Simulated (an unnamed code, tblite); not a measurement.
# The cluster Be₉H₂₆O₉: spin states and exact exchange

Is the singlet the ground state of the cluster Be₉H₂₆O₉? Other spin states are computed and compared level by level.

Program: unnamed code, Gaussian basis. Level of theory: as each input shows. These are calculated values, not measurements.

Plan: triplet, at the geometry of the singlet (GFN1-xTB, GFN2-xTB, PBE0-D4/def2-TZVP, PBE-D4/def2-TZVP); the singlet's energies come from earlier runs.

### Step 1. The structure

The geometry is that of the singlet, from an earlier relaxation (r2SCAN-D4/def2-SVP, loosely relaxed).

44 atoms, charge 0, spin multiplicity 1.

Bond lengths: Be1–O10 1.691 Å, Be1–O11 1.660 Å, Be1–O13 1.811 Å, Be1–H19 1.378 Å, Be2–O10 1.605 Å, Be2–O12 1.932 Å, Be2–O14 1.713 Å, Be2–H20 1.373 Å, Be3–O13 1.665 Å, Be3–O14 1.828 Å, Be3–O15 1.763 Å, Be3–H21 1.368 Å, Be4–O11 1.598 Å, Be4–O16 1.637 Å, Be4–H23 1.376 Å, Be5–O13 1.568 Å, Be5–O17 1.717 Å, Be5–H24 1.351 Å and more. Angles: O10–Be1–O11 105.0°, O10–Be1–O13 100.2°, O10–Be1–H19 116.5°, O11–Be1–O13 102.7°, O11–Be1–H19 118.6°, O13–Be1–H19 111.3°, O10–Be2–O12 89.4°, O10–Be2–O14 104.7°, O10–Be2–H20 130.5°, O12–Be2–O14 106.8°, O12–Be2–H20 105.9°, O14–Be2–H20 114.5°, O13–Be3–O14 85.7°, O13–Be3–O15 103.9°, O13–Be3–H21 133.9°, O14–Be3–O15 101.8°, O14–Be3–H21 120.2°, O15–Be3–H21 106.4° and more.

### Step 2. Triplet at the fixed geometry, GFN1-xTB

Tight binding, by tblite at 300 K electronic temperature and without a spin-polarisation term:

```python
tblite.interface.Calculator('GFN1-xTB', numbers, positions, charge=0, uhf=2).singlepoint()
```

Energy -1730.6883 eV.

### Step 3. Triplet at the fixed geometry, GFN2-xTB

Tight binding, by tblite at 300 K electronic temperature and without a spin-polarisation term:

```python
tblite.interface.Calculator('GFN2-xTB', numbers, positions, charge=0, uhf=2).singlepoint()
```

Energy -1538.6094 eV.

### Step 4. Triplet at the fixed geometry, PBE0-D4/def2-TZVP

Contents of in.yaml:

```yaml
crystal:
  periodic: [false, false, false]
  atoms:
    - {symbol: Be, position_ang: [-1.526738, -2.033715, -0.654394]}
    - {symbol: Be, position_ang: [-1.791701, 0.554030, -1.966285]}
    - {symbol: Be, position_ang: [-1.654897, 0.275866, 0.755278]}
    - {symbol: Be, position_ang: [0.768652, -1.640523, -2.437113]}
    - {symbol: Be, position_ang: [-0.041918, -1.971332, 1.594570]}
    - {symbol: Be, position_ang: [0.455303, 0.006226, -0.221546]}
    - {symbol: Be, position_ang: [0.502861, 1.956106, 1.926709]}
    - {symbol: Be, position_ang: [1.847756, 0.136769, 2.475107]}
    - {symbol: Be, position_ang: [-0.245590, 0.391887, 3.479228]}
    - {symbol: O, position_ang: [-2.402740, -0.850135, -1.486117]}
    - {symbol: O, position_ang: [-0.349807, -2.525530, -1.717272]}
    - {symbol: O, position_ang: [-0.636412, -0.390166, -3.194195]}
    - {symbol: O, position_ang: [-0.605697, -0.992788, 0.507140]}
    - {symbol: O, position_ang: [-0.811075, 1.069580, -0.659322]}
    - {symbol: O, position_ang: [-0.956790, 1.139728, 2.123827]}
    - {symbol: O, position_ang: [1.365572, -0.542245, -1.380125]}
    - {symbol: O, position_ang: [0.586170, -0.963755, 2.835099]}
    - {symbol: O, position_ang: [1.380053, 0.814541, 0.960758]}
    - {symbol: H, position_ang: [-2.262189, -2.993513, 0.006743]}
    - {symbol: H, position_ang: [-2.359157, 1.573595, -2.690675]}
    - {symbol: H, position_ang: [-3.012587, 0.372136, 0.889806]}
    - {symbol: H, position_ang: [-2.092720, 3.687648, 0.936317]}
    - {symbol: H, position_ang: [1.568594, -2.026183, -3.487588]}
    - {symbol: H, position_ang: [0.288654, -3.268844, 1.770825]}
    - {symbol: H, position_ang: [3.415556, -2.059652, 0.702353]}
    - {symbol: H, position_ang: [-0.353839, 3.952751, -1.551421]}
    - {symbol: H, position_ang: [0.627872, 3.281079, 1.672925]}
    - {symbol: H, position_ang: [4.217050, -0.298207, -2.398584]}
    - {symbol: H, position_ang: [3.147545, -0.055959, 2.780631]}
    - {symbol: H, position_ang: [-0.756609, 0.411974, 4.726962]}
    - {symbol: H, position_ang: [1.090916, 1.312039, 3.248831]}
    - {symbol: H, position_ang: [-3.317477, -0.835189, -1.168948]}
    - {symbol: H, position_ang: [-2.765993, 3.348974, 0.831972]}
    - {symbol: H, position_ang: [-0.264585, -3.486293, -1.760614]}
    - {symbol: H, position_ang: [2.833695, -2.321857, 0.291649]}
    - {symbol: H, position_ang: [-1.296940, -1.046538, -3.493786]}
    - {symbol: H, position_ang: [-0.353222, 0.110538, -3.977297]}
    - {symbol: H, position_ang: [-0.877943, 3.579017, -1.958688]}
    - {symbol: H, position_ang: [-0.710522, 2.037239, -0.697541]}
    - {symbol: H, position_ang: [-1.697531, 1.706906, 2.407137]}
    - {symbol: H, position_ang: [3.765403, -0.795634, -2.756240]}
    - {symbol: H, position_ang: [2.287361, -0.312330, -1.549243]}
    - {symbol: H, position_ang: [0.878414, -1.570067, 3.541283]}
    - {symbol: H, position_ang: [2.165653, 1.246526, 0.583743]}
basis:
  gaussian: {orbitals: def2-TZVP, fitting: {mean_field: def2-universal-jkfit}}
magnetization: {spin_polarized: true, initial_magnetization: 2}
hamiltonian: {xc: pbe0, dispersion: d4}
scf: {omitted_lower_state_checks: [starts]}
output: {orbitals: {seedname: orbitals}}
```

The run is started by

```
$ dft run in.yaml --threads 2 --pin off --events-out ev --progress --plain --max-ram 22528MiB --backend cuda --devices 0, --max-vram 18GiB
```

Log:

```text
Functional definition: PBE0
  name "PBE0"
  cite "Adamo & Barone, J. Chem. Phys. 110, 6158 (1999) doi:10.1063/1.478522"
  cite "Perdew, Burke & Ernzerhof, Phys. Rev. Lett. 77, 3865 (1996) doi:10.1103/PhysRevLett.77.3865"
  parent pbe
  parameter a = 0.25
  parameter kappa = 0.804
  parameter beta = 0.06672455060314922
  exchange = (1 - a)*pbe_x(kappa = kappa, mu = beta*pi^2/3) + a*exact_x
  correlation = pbe_c(beta = beta)
these checks for a lower state are left out or cut short: starts
1620 factors; integrals over basis functions are off by at most 3.2e0 eV
mean field evaluation 1: about -22426.0397 eV, gradient 9.4e1 eV
mean field evaluation 2: about -22354.7068 eV, gradient 1.6e2 eV
mean field evaluation 4: about -22450.6679 eV, gradient 2.1e1 eV
mean field evaluation 8: about -22454.6971 eV, gradient 2.1e0 eV
mean field evaluation 16: about -22454.7942 eV, gradient 5.3e-1 eV
mean field evaluation 32: about -22454.8026 eV, gradient 5.4e-6 eV
mean field -22454.80262359 eV, -825.1987760052 hartree, gradient 5.4e-6 eV, S^2 2.006239; 0 other end points of the search recorded, 0 dependent functions left out
reference -22454.80272142 eV, -825.1987796001 hartree; 68, 66 occupied and 538, 540 virtual orbitals, 1620 factors
Total energy: -22456.24845699 eV, -825.2519094023 hartree
Checks for a lower state left out: starts
```

Wall time 7 s (1 × H100 (card shared with other runs) with 2 threads of AMD EPYC 7R13, shared host); peak host memory 1.3 GiB.

From the report: HOMO -1.87 eV, LUMO -7.25 eV (over both spins; with the spin held, an empty level of the minority spin lies below the top filled one); ⟨S²⟩ 2.006 (pure: 2.00).

### Step 5. Triplet at the fixed geometry, PBE-D4/def2-TZVP

start.molden holds the orbitals of an earlier run on this state, given as this run's starting guess.

in.yaml, as its differences from that of step 4:

```diff
@@ -48,5 +48,5 @@
 basis:
-  gaussian: {orbitals: def2-TZVP, fitting: {mean_field: def2-universal-jkfit}}
+  gaussian: {orbitals: def2-TZVP, fitting: {mean_field: def2-universal-jkfit}, initial_orbitals: start.molden}
 magnetization: {spin_polarized: true, initial_magnetization: 2}
-hamiltonian: {xc: pbe0, dispersion: d4}
+hamiltonian: {xc: pbe, dispersion: d4}
 scf: {omitted_lower_state_checks: [starts]}
```

The command is unchanged.

Log:

```text
Functional definition: PBE
  name "PBE"
  cite "Perdew, Burke & Ernzerhof, Phys. Rev. Lett. 77, 3865 (1996) doi:10.1103/PhysRevLett.77.3865"
  parent pbe
  parameter kappa = 0.804
  parameter beta = 0.06672455060314922
  exchange = pbe_x(kappa = kappa, mu = beta*pi^2/3)
  correlation = pbe_c(beta = beta)
these checks for a lower state are left out or cut short: starts
1620 factors; integrals over basis functions are off by at most 3.2e0 eV
mean field evaluation 1: about -22452.8802 eV, gradient 1.2e1 eV
mean field evaluation 2: about -22453.2493 eV, gradient 4.6e-1 eV
mean field evaluation 4: about -22453.1788 eV, gradient 2.6e0 eV
mean field evaluation 8: about -22453.2893 eV, gradient 1.5e-2 eV
mean field evaluation 16: about -22453.2893 eV, gradient 5.5e-4 eV
mean field -22453.28932317 eV, -825.1431632403 hartree, gradient 2.5e-6 eV, S^2 2.001925; 0 other end points of the search recorded, 0 dependent functions left out
reference -22453.28945727 eV, -825.1431681683 hartree; 68, 66 occupied and 538, 540 virtual orbitals, 1620 factors
Total energy: -22454.94115201 eV, -825.2038668307 hartree
Checks for a lower state left out: starts
```

Wall time 8.1 s (1 × H100 (card shared with other runs) with 2 threads of AMD EPYC 7R13, shared host); peak host memory 1.3 GiB.

From the report: HOMO -1.66 eV, LUMO -7.03 eV (over both spins; with the spin held, an empty level of the minority spin lies below the top filled one); ⟨S²⟩ 2.002 (pure: 2.00).

### Step 6. Triplet less singlet, vertical

The singlet's energies are those of its earlier runs, whose logs aren't repeated here.

```csv
level,"triplet less singlet, vertical (eV)",time
GFN1-xTB,+6.711,-
GFN2-xTB,+7.367,-
PBE-D4/def2-TZVP,+4.934,12 s
PBE0-D4/def2-TZVP,+5.920,12 s
```

Times add the two runs. Tight binding without a spin term can't rank spin states.

### Step 7. Outcome

| quantity | value |
| --- | --- |
| triplet less singlet, vertical, functionals in def2-TZVP | +4.934 (PBE-D4) to +5.920 eV (PBE0-D4) |

What this shows: All functionals put the triplet above the singlet, over a spread of 0.986 eV. The checks for a lower triplet were left out, so another state of that spin may lie lower. These are electronic energies, without zero-point motion, entropy or surroundings.
